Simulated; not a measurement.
A first try at a test of the smearing width of InPt3C, space group Pm-3m, using the program's Python interface.

Script `smear.py`:
```python
"""Smearing width test for InPt3C."""

import csv

import dft as az


def main() -> None:
    cell = (
        az.Lattice.of((4.258586, 0.0, 0.0), (0.0, 4.258586, 0.0), (0.0, 0.0, 4.258586))
        .atom("In", (0.0, 0.0, 0.0))
        .atom("Pt", (0.5, 0.0, 0.5))
        .atom("Pt", (0.5, 0.5, 0.0))
        .atom("Pt", (0.0, 0.5, 0.5))
        .atom("C", (0.5, 0.5, 0.5))
    )

    setup = (
        cell.calculation()
        .functional("PBE")
        .pseudopotentials("paw")
        .basis(40 * az.bohr)
        .kpoints(5, 5, 5)
        .forces()
        .stress()
    )

    rows = []
    for value in [0.3, 0.2, 0.1, 0.05]:
        rep = setup.occupations("gaussian", width=value).run(threads=1).report
        rows.append((value, rep["free_energy_ev"] / len(rep["lattice"]["sites"]), rep["n_iterations"], sum(rep["stress_gpa"][i][i] for i in range(3)) / 3, max(abs(f) for row in rep["forces_ev_ang"] for f in row), rep["n_kpoints"]))

    with open("smear.csv", "w", newline="") as handle:
        writer = csv.writer(handle)
        writer.writerow(["width (eV)", "F/atom (eV)", "iterations", "P (GPa)", "max component (eV/A)", "k-points"])
        writer.writerows([round(v, 5) if isinstance(v, float) else v for v in row] for row in rows)

    # differences from the last row
    for row in rows[:-1]:
        shift = 1000 * (row[1] - rows[-1][1])
        print(f"{row[0]}: {shift:+.2f} meV/atom" + ("  (within 2 meV)" if abs(shift) < 2 else ""))


if __name__ == "__main__":
    main()
```

```console
$ python smear.py
Traceback (most recent call last):
  File "smear.py", line 45, in <module>
    main()
    ~~~~^^
  File "smear.py", line 22, in main
    .basis(40 * az.bohr)
     ~~~~~^^^^^^^^^^^^^^
  ...
dft.errors.InputError: .basis: cutoff is an energy (a number in eV, or e.g. 30 * az.Ry), got a length: Length(angstrom=21.167088436119997)
$ echo $?
1
```
(Library frames cut from the traceback.)

Why does it end like this?

The fault: the cutoff is given as a length, not an energy. Mended:

```diff
--- before
+++ after
@@ -21,3 +21,3 @@
         .pseudopotentials("paw")
-        .basis(40 * az.bohr)
+        .basis(16 * az.Ha)
         .kpoints(5, 5, 5)
```

The mended script runs so:

```console
$ python smear.py
0.3: -11.79 meV/atom
0.2: -6.00 meV/atom
0.1: -1.72 meV/atom  (within 2 meV)
```

File `smear.csv` afterwards:
```csv
width (eV),F/atom (eV),iterations,P (GPa),max component (eV/A),k-points
0.3,-8683.33,6,-0.95674,0.0,10
0.2,-8683.32421,6,-1.02105,0.0,10
0.1,-8683.31992,6,-1.0448,0.0,10
0.05,-8683.31821,6,-1.05103,0.0,10
```

Notes:
- Spin is left out of this run.
- For a metal this k-point mesh is coarse: on a finer one energies can move by several to tens of meV an atom and pressures by half a GPa or more, differences at one mesh by less.
- The free energy holds a sizeable smearing term, which stands for no physical temperature.
- Forces vanish by symmetry here and test nothing.
- The narrowest width needs the finest mesh, so the last row is no converged reference.
- Pressure is positive in compression.
- Spin-orbit coupling, which matters for elements this heavy, is left out.
- The structure comes from a database of computed cells and needn't be a stable or known phase.
- It ran for 7.8 s on 1 thread of Arm Neoverse V2, with other jobs on the host, peak memory 0.35 GiB.
